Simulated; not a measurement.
# TiRh: energy against the total moment, part 4 of 4

Aim: map the energy of TiRh against its total spin moment, held by a constraint, beside free and non-magnetic runs and runs in a field. Methods of the runs shown: PAW.

DFT r²SCAN; a database cell (COD). Earlier steps stand in the parts before.

### 10 Total moment held at 2.4 μB, PAW

File input.yaml:

```yaml
crystal:
  lattice:
    - [2.988, 0.0, 0.0]
    - [0.0, 2.988, 0.0]
    - [0.0, 0.0, 3.35]
  atoms:
    - { symbol: Ti, position: [0.5, 0.5, 0.5], spin: 1.2 }
    - { symbol: Rh, position: [0.0, 0.0, 0.0], spin: 1.2 }
magnetization:
  spin_polarized: true
  initial_magnetization: 2.4
  spin_locking: { lock_magnetization: hard }
kpoints:
  mp_grid: { grid: [11, 11, 10] }
scf:
  occupations: { method: fermi_dirac, width: 0.05 }
  lower_state_search: "off"
hamiltonian:
  xc: r2scan
  pseudopotentials: { kind: paw }
output:
  forces: true
  stress: true
  eigenvalues: true
```

On the command line:

```
$ dft run input.yaml --threads 1 --pin off --max-ram 3072MiB --backend cpu --events-out ev --progress --plain --runs-dir out
```

The log of the run:

```text
Warning: This run holds its total moment fixed (magnetization.spin_locking.lock_magnetization: hard) and mixes its density by anderson or broyden (scf.mixing.algorithm, typed or taken by auto). Slabs with a fixed moment have converged under broyden above another state at the same moment, at the default mixing steps and at smaller ones, and under scf.lower_state_search: standard, light or off a state that such a mixer converges on is not tested for a lower one by that SCF's own steps. That does not show the result to be wrong. Run the deck again under scf.mixing.algorithm: msr1 (scf.max_iter of 400 or more; without the keys that msr1 refuses, which its refusal names) and compare the two as scf.mixing.restart in the input reference says. Such a run need not converge: where no other run does, the state stands unchecked
Warning: output.stress: scf.convergence.dr2_threshold = 1e-7 eV (the SCF's general default) is looser than the 2e-10 eV advised for a printed stress (1e-10 eV for each atom of the cell: 2). What an SCF threshold leaves in a stress goes as its square root, and in the free energy as the threshold itself, and one threshold admits the most on a small cell: of the crystals measured, under no hybrid functional and no lock of the moments, on runs that ended without the residual-converged pass, on stresses that held no estimate of that error, the worst erred by over 100 MPa in a component at 1e-7 eV an atom and by under 5 at 1e-10. Set scf.convergence.dr2_threshold to 2e-10 eV or tighter. The threshold is an SCF's pass mark: one that does not reach it within its budget of iterations ends unconverged, or closes short of it on a stop that the run arms, and scf.convergence.dr2_threshold's page says what that costs each kind of run
Engine: dft
Pseudopotentials: kind: paw
Pseudopotential: Ti, paw, valence charge 12, recommended cutoff 500 eV (meta_gga)
Pseudopotential: Rh, paw, valence charge 17, recommended cutoff 500 eV (meta_gga)
Functional definition: r2SCAN
  parameter k0 = 0.174
  parameter k1 = 0.065
  parameter a1 = 4.9479
  exchange = r2scan_x(k0 = k0, k1 = k1, a1 = a1)
  correlation = r2scan_c
Crystal: 2 atoms, lattice volume = 29.909 Å³
Basis set: ecut = 500 eV, 757 PW (Γ), exchange–correlation on 96×96×100 points (64 copies of the dense FFT grid, shifted against one another)
Bands: 20, of which v1, the nominal top of the filled ones, is band 15 counted from 1 (14 counted from 0)
Symmetry: 16 space group operations
Space group: P4/mmm (ITA 123), of the structure as read, at distance tolerance 3.1e-5 Å
Magnetic group: BNS 123.339 (UNI 999), of the structure as read, at distance tolerance 3.1e-5 Å
k-points: 126 of 1210
Non-local potential: Ti, projectors of the file, l = 0: 3, l = 1: 2, l = 2: 3, l = 3: 1
Non-local potential: Rh, projectors of the file, l = 0: 3, l = 1: 2, l = 2: 2, l = 3: 1
PAW form: soft (Blöchl's): semilocal exchange-correlation on the pseudo side does not see the compensation charge
PAW frozen core: Ti, regenerated for the run's functional (the file was generated under x = pbe(κ = 0.804, μ = 0.2195149727645171), c = pbe(β = 0.06672455060314922))
PAW frozen core: Rh, regenerated for the run's functional (the file was generated under x = pbe(κ = 0.804, μ = 0.2195149727645171), c = pbe(β = 0.06672455060314922))
PAW one-centre angular grid: Ti, 590 points (default); XC on 160 Gauss nodes
PAW one-centre angular grid: Rh, 590 points (default); XC on 160 Gauss nodes
Initial density: superposition of atomic densities (chi_scale 0.1, normalization cell)
Starting moments: Σ|m| = 2.4 μB on 2 of 2 sites
Initial wavefunctions: pseudopotential atomic-orbital guess
Functional: x = r2scan, c = r2scan; τ floored in thin density (d = 2e-4 eV/Å³)
SCF iter   1: F=—  HF=-8920.627672 eV  |F-HF|=—  |Δ(HF+E_count)|=         —  Δρ=7.14e-2 (↑7.14e-2 ↓4.83e-2)  dr2=4.59e0  dr2_τ=5.33e-2  dr2_m=1.78e-1  M=2.400 μB ∫|m|=2.400 μB  β_m=1.20  ethr=3.10e-3  ⟨swp⟩=4.2  Hψ=19534  notcnv=0
preconditioner: auto → none  [metal: Δε(μ)=0.011 eV  Ē_g=5.853 eV  σ=0.050 eV  W_gap=0.05  n_scr=6 (ndim 8)  ℏωp=24.5 eV  f_vac=0.000  D(μ)=2.82/eV (n_scr^D=28)  sad-step TF]
SCF iter   2: F=—  HF=-8920.222389 eV  |F-HF|=—  |Δ(HF+E_count)|=   4.05e-1  Δρ=2.31e-2 (↑2.31e-2 ↓2.22e-2)  dr2=5.00e-1  dr2_τ=2.23e-2  dr2_m=1.05e-2  M=2.400 μB ∫|m|=2.400 μB  β_m=1.20  ethr=3.10e-3  ⟨swp⟩=2.4  Hψ=10995  notcnv=0  defer=152  κ⁻¹=1.0e0(r=1)
SCF iter   3: F=—  HF=-8920.169511 eV  |F-HF|=—  |Δ(HF+E_count)|=   5.29e-2  Δρ=1.22e-2 (↑1.22e-2 ↓1.14e-2)  dr2=1.08e-1  dr2_τ=2.55e-3  dr2_m=4.66e-3  M=2.400 μB ∫|m|=2.400 μB  β_m=1.20  ethr=1.72e-3  ⟨swp⟩=2.6  Hψ=8947  notcnv=0  defer=152  κ⁻¹=7.5e-2(r=2)
SCF iter   4: F=—  HF=-8920.174021 eV  |F-HF|=—  |Δ(HF+E_count)|=   4.51e-3  Δρ=6.09e-3 (↑5.78e-3 ↓6.09e-3)  dr2=1.04e-2  dr2_τ=4.03e-4  dr2_m=2.72e-4  M=2.400 μB ∫|m|=2.400 μB  β_m=1.20  ethr=3.73e-4  ⟨swp⟩=2.5  Hψ=9473  notcnv=0  defer=156  κ⁻¹=4.4e-3(r=3)
SCF iter   5: F=—  HF=-8920.186947 eV  |F-HF|=—  |Δ(HF+E_count)|=   1.29e-2  Δρ=4.21e-3 (↑3.74e-3 ↓4.21e-3)  dr2=4.98e-3  dr2_τ=1.85e-4  dr2_m=1.10e-4  M=2.400 μB ∫|m|=2.401 μB  β_m=1.20  ethr=3.58e-5  ⟨swp⟩=2.7  Hψ=8965  notcnv=0  defer=163  κ⁻¹=4.6e-4(r=4)
SCF iter   6: F=—  HF=-8920.196012 eV  |F-HF|=—  |Δ(HF+E_count)|=   9.06e-3  Δρ=1.09e-3 (↑1.05e-3 ↓1.09e-3)  dr2=2.98e-4  dr2_τ=1.28e-5  dr2_m=2.59e-5  M=2.400 μB ∫|m|=2.403 μB  β_m=1.20  ethr=1.72e-5  ⟨swp⟩=2.0  Hψ=9792  notcnv=0  defer=164  κ⁻¹=7.8e-5(r=5)
SCF iter   7: F=—  HF=-8920.196987 eV  |F-HF|=—  |Δ(HF+E_count)|=   9.75e-4  Δρ=4.70e-4 (↑4.70e-4 ↓4.58e-4)  dr2=5.70e-5  dr2_τ=1.41e-6  dr2_m=4.41e-6  M=2.400 μB ∫|m|=2.404 μB  β_m=1.20  ethr=1.03e-6  ⟨swp⟩=2.0  Hψ=8641  notcnv=0  defer=164  κ⁻¹=1.1e-5(r=6)
SCF iter   8: F=—  HF=-8920.197270 eV  |F-HF|=—  |Δ(HF+E_count)|=   2.83e-4  Δρ=2.09e-4 (↑2.03e-4 ↓2.09e-4)  dr2=1.14e-5  dr2_τ=3.07e-7  dr2_m=1.15e-6  M=2.400 μB ∫|m|=2.404 μB  β_m=1.20  ethr=1.97e-7  ⟨swp⟩=2.0  Hψ=8581  notcnv=0  defer=164  κ⁻¹=1.6e-6(r=7)
SCF iter   9: F=—  HF=-8920.197344 eV  |F-HF|=—  |Δ(HF+E_count)|=   7.39e-5  Δρ=9.31e-5 (↑7.93e-5 ↓9.31e-5)  dr2=2.24e-6  dr2_τ=6.33e-8  dr2_m=3.39e-7  M=2.400 μB ∫|m|=2.404 μB  β_m=1.20  ethr=3.94e-8  ⟨swp⟩=2.0  Hψ=8553  notcnv=0  defer=164  κ⁻¹=3.0e-7(r=8)
SCF iter  10: F=—  HF=-8920.197360 eV  |F-HF|=—  |Δ(HF+E_count)|=   1.66e-5  Δρ=2.92e-5 (↑2.89e-5 ↓2.92e-5)  dr2=1.92e-7  dr2_τ=1.05e-8  dr2_m=6.34e-8  M=2.400 μB ∫|m|=2.404 μB  β_m=1.20  ethr=7.71e-9  ⟨swp⟩=2.0  Hψ=8570  notcnv=0  defer=164  κ⁻¹=9.5e-7(r=8)
SCF iter  11: F=—  HF=-8920.197362 eV  |F-HF|=—  |Δ(HF+E_count)|=   1.71e-6  Δρ=1.24e-5 (↑1.24e-5 ↓1.18e-5)  dr2=3.69e-8  dr2_τ=2.04e-9  dr2_m=5.47e-9  M=2.400 μB ∫|m|=2.404 μB  β_m=1.20  ethr=3.45e-10  ⟨swp⟩=7.0  Hψ=22367  notcnv=0  κ⁻¹=5.0e-7(r=8)
SCF iter  12: F=-8920.197362 eV  HF=-8920.197362 eV  |F-HF|=1.00e-7  |Δ(HF+E_count)|=   2.44e-7  Δρ=5.49e-6 (↑5.45e-6 ↓5.49e-6)  dr2=7.05e-9  dr2_τ=4.58e-10  dr2_m=1.37e-9  M=2.400 μB ∫|m|=2.404 μB  ethr=1.27e-10  ⟨swp⟩=3.7  Hψ=14001  notcnv=0
SCF 1 converged in 12 iterations: F = -8920.197362 eV  dr2 = 7.05e-9
this state was not tested for a lower state beside it, because the mixer in use, unlike msr1, does not test its closes by its own steps (another_mixer; see scf.mixing.algorithm and scf.lower_state_search)
SCF converged after 12 iterations
Magnetization: 2.4000 μB (15.7000 up, 13.3000 down)
Absolute magnetization: 2.4017 μB (∫|ρ↑−ρ↓|, with the PAW one-centre terms)
Spin contamination: 0.0112 ħ² per cell (⟨S²⟩ above its minimum at these occupations)
Per-site moments (μB) at R_I (Å): [(1.1468202134546357, 1.112197995033371), (0.7208421119463101, 1.112197995033371)]
Free energy (F): -8920.197362 eV
Harris-Foulkes:  -8920.197362 eV  (|F-HF|=1.00e-7)
Internal energy: -8920.175069 eV  (E = F + TS)
E sigma→0 (E₀):  -8920.186216 eV
Entropy (-TS):   -0.022293 eV (-11.147 meV/atom)
Fermi energy:    17.884561 (↑ 18.915856, ↓ 16.853266) eV
--- Per-component energies (eV) ---
  E_band       = -282.387041
  E_kinetic    = 849.569870
  E_local      = -2485.588422  (includes V_loc(G=0)·N_el)
  E_nonlocal   = 365.257948
  E_hartree    = 932.060719
  E_xc         = -310.824907
  E_vxc        = -449.274072  (∫ρ·V_xc dr)
  E_paw        = -4662.688897  (= ΣΔE_a)
  E_vpaw       = -457.487102  (= ΣTr[D̂ρ^β])
  E_aug_tail   = 0.000754  (compensation charges beyond the density's cutoff)
  E_vtau       = 31.012519  (kinetic-family band-sum trace: ∫τ·v_τ [+ j·A + Jᵃ·Aᵃ] dr)
  E_ewald      = -3607.338717
  E_core_change = -0.623417  (= ΣΔE_core)
  E_smearing   = -0.022293  (= −TS)
  E_closure    = 0.000000  (closes the sum)
  Σ components = -8920.197362   (vs F -8920.197362, Δ=0.00e0)
--- Forces (eV/Å), atoms counted from 1 ---
  atom   1  Ti     0.00000000     0.00000000     0.00000000
  atom   2  Rh    -0.00000000     0.00000000     0.00000000
  max |Σ_I F_I| component: 3.16e-30 eV/Å
--- Stress (GPa, compression-positive) ---
        4.052645       0.000000       0.000000
        0.000000       4.052645       0.000000
        0.000000       0.000000       9.616016
  P = ⅓ Tr σ = 5.9071 GPa (59.071 kbar)
--- Band table (eV; the first three rows and the last of 252) ---
  k-point 0 ↑: bands = ["-62.9701", "-41.4340", "-30.0998", "-30.0213", "-30.0213", "-16.6252", "-16.5060", "-16.5060", "10.1793", "12.5054", "12.6145", "15.6910", "15.6910", "16.4030", "18.3314", "19.4892", "21.0115", "21.0115", "21.1966", "24.8367"]
  k-point 1 ↑: bands = ["-62.9699", "-41.4336", "-30.1027", "-30.0208", "-30.0208", "-16.6370", "-16.5063", "-16.5063", "10.3556", "12.6051", "12.6865", "15.7001", "15.7001", "16.4355", "18.1901", "19.4530", "20.7794", "20.7794", "21.1411", "24.2025"]
  k-point 2 ↑: bands = ["-62.9693", "-41.4328", "-30.1103", "-30.0196", "-30.0196", "-16.6678", "-16.5071", "-16.5071", "10.8607", "12.8796", "12.8911", "15.7288", "15.7288", "16.5240", "17.8083", "19.2863", "20.2394", "20.2394", "20.9930", "22.8399"]
  k-point 125 ↓: bands = ["-62.2380", "-39.9848", "-29.4168", "-29.4165", "-29.3921", "-15.4033", "-15.3048", "-15.3041", "14.1902", "14.5961", "14.6392", "17.1744", "17.4927", "17.5911", "18.1135", "18.9402", "21.9681", "22.8825", "27.2530", "27.9485"]
```

Wall time 27 s (1 thread of Arm Neoverse V1, shared host); peak memory 0.48 GiB.

Read from it: total moment 2.40 μB; site moments Ti1 1.15, Rh2 0.72 μB; pressure 5.91 GPa; no gap.

### 11 Field of 500 T on the spins, PAW

File input.yaml:

```yaml
crystal:
  lattice:
    - [2.988, 0.0, 0.0]
    - [0.0, 2.988, 0.0]
    - [0.0, 0.0, 3.35]
  atoms:
    - { symbol: Ti, position: [0.5, 0.5, 0.5], spin: 0.05 }
    - { symbol: Rh, position: [0.0, 0.0, 0.0], spin: 0.05 }
magnetization:
  spin_polarized: true
  magnetic_field: 500
kpoints:
  mp_grid: { grid: [11, 11, 10] }
scf:
  occupations: { method: fermi_dirac, width: 0.05 }
  convergence: { dr2_threshold: 1.0e-10 }
  lower_state_search: "off"
hamiltonian:
  xc: r2scan
  pseudopotentials: { kind: paw }
output:
  forces: true
  stress: true
  eigenvalues: true
```

On the command line:

```
$ dft run input.yaml --threads 1 --pin off --max-ram 3072MiB --backend cpu --events-out ev --progress --plain --runs-dir out
```

The log of the run, cut to the lines that bear on the results:

```text
[...]
[... 4 set-up lines as earlier in the session ...]
[...]
Crystal: 2 atoms, lattice volume = 29.909 Å³
Basis set: ecut = 500 eV, 757 PW (Γ), exchange–correlation on 96×96×100 points (64 copies of the dense FFT grid, shifted against one another)
[...]
--- Stress (GPa, compression-positive) ---
       -3.820513       0.000000       0.000000
        0.000000      -3.820513       0.000000
        0.000000       0.000000      -1.188708
  P = ⅓ Tr σ = -2.9432 GPa (-29.432 kbar)
--- Band table (eV; the first three rows and the last of 252) ---
  k-point 0 ↑: bands = ["-62.7746", "-41.6478", "-29.8287", "-29.8152", "-29.8152", "-16.7660", "-16.6761", "-16.6761", "10.5297", "12.9370", "13.0591", "15.8091", "15.8091", "16.5079", "18.6581", "19.6715", "20.9883", "21.0095", "21.0095"]
[...]
```

It took 73 s on 1 thread of Arm Neoverse V1, shared host; peak memory 0.48 GiB.

Result: total moment 0.24 μB; site moments Ti1 0.17, Rh2 0.03 μB; pressure -2.94 GPa; no gap.

### 12 Field of 1000 T on the spins, PAW

Changes to input.yaml since step 11:

```diff
@@ -10,3 +10,3 @@
   spin_polarized: true
-  magnetic_field: 500
+  magnetic_field: 1000
 kpoints:
```

On the command line:

```
$ dft run input.yaml --threads 1 --pin off --max-ram 3072MiB --backend cpu --events-out ev --progress --plain --runs-dir out
```

The log of the run, cut to the lines that bear on the results:

```text
[...]
[... 4 set-up lines as earlier in the session ...]
[...]
Crystal: 2 atoms, lattice volume = 29.909 Å³
Basis set: ecut = 500 eV, 757 PW (Γ), exchange–correlation on 96×96×100 points (64 copies of the dense FFT grid, shifted against one another)
[...]
--- Stress (GPa, compression-positive) ---
       -3.586505       0.000000       0.000000
        0.000000      -3.586505       0.000000
        0.000000       0.000000      -1.172009
  P = ⅓ Tr σ = -2.7817 GPa (-27.817 kbar)
--- Band table (eV; the first three rows and the last of 252) ---
  k-point 0 ↑: bands = ["-62.8109", "-41.7258", "-29.8695", "-29.8510", "-29.8510", "-16.8421", "-16.7581", "-16.7581", "10.4789", "12.8804", "12.9971", "15.7696", "15.7696", "16.4823", "18.5446", "19.5934", "20.9363", "20.9363", "20.9363"]
[...]
```

Wall time 69 s (1 thread of Arm Neoverse V1, shared host); peak memory 0.48 GiB.

Read from it: total moment 0.40 μB; site moments Ti1 0.28, Rh2 0.05 μB; pressure -2.78 GPa; no gap.

### 13 The series in one table

The reference is each method's run without spin polarisation. Energies of runs in a field hold the field's term.

| run | method | energy from the method's reference (meV/atom) | total moment (μB) | largest site moment (μB) | cycles | time |
| --- | --- | --- | --- | --- | --- | --- |
| free moments from the typed start | PAW | 0.0 | 0.00 | 0.00 | 25 | 74 s |
| no spin polarisation | PAW | 0.0 | – | – | 7 | 12 s |
| total moment held at 0 μB | PAW | 0.0 | 0.00 | 0.00 | 11 | 18 s |
| total moment held at 0.1 μB | PAW | 0.2 | 0.10 | 0.07 | 16 | 39 s |
| total moment held at 0.3 μB | PAW | 2.6 | 0.30 | 0.21 | 15 | 38 s |
| total moment held at 0.6 μB | PAW | 12.4 | 0.60 | 0.40 | 15 | 36 s |
| total moment held at 1 μB | PAW | 43.8 | 1.00 | 0.62 | 14 | 35 s |
| total moment held at 1.6 μB | PAW | 181.4 | 1.60 | 0.87 | 13 | 32 s |
| total moment held at 2.4 μB | PAW | 524.1 | 2.40 | 1.15 | 12 | 27 s |
| field of 500 T on the spins | PAW | -1.9 | 0.24 | 0.17 | 34 | 73 s |
| field of 1000 T on the spins | PAW | -6.5 | 0.40 | 0.28 | 33 | 69 s |

### 14 What came out

This closing draws on all 4 parts.

```
               quantity          value
      free moment (PAW)   0.00 μB/cell
gain by magnetism (PAW)   0.0 meV/atom
  moment in 500 T (PAW)  0.235 μB/cell
```

In words: By PAW the moments die away or gain nothing: the crystal is non-magnetic at this level. Among the values held (PAW) the energy is lowest at 0.00 μB (-0.0 meV/atom) and highest at 2.40 μB (+524.1). A field of 500 T moves the moment from 0.000 to 0.235 μB a cell, 0.47 μB per 1000 T if taken as linear, which it needn't be. Spin fluctuations and temperature are left out. Other magnetic orders may lie lower; this is the state that the run reached. The k mesh (11×11×10) wasn't tested for convergence.
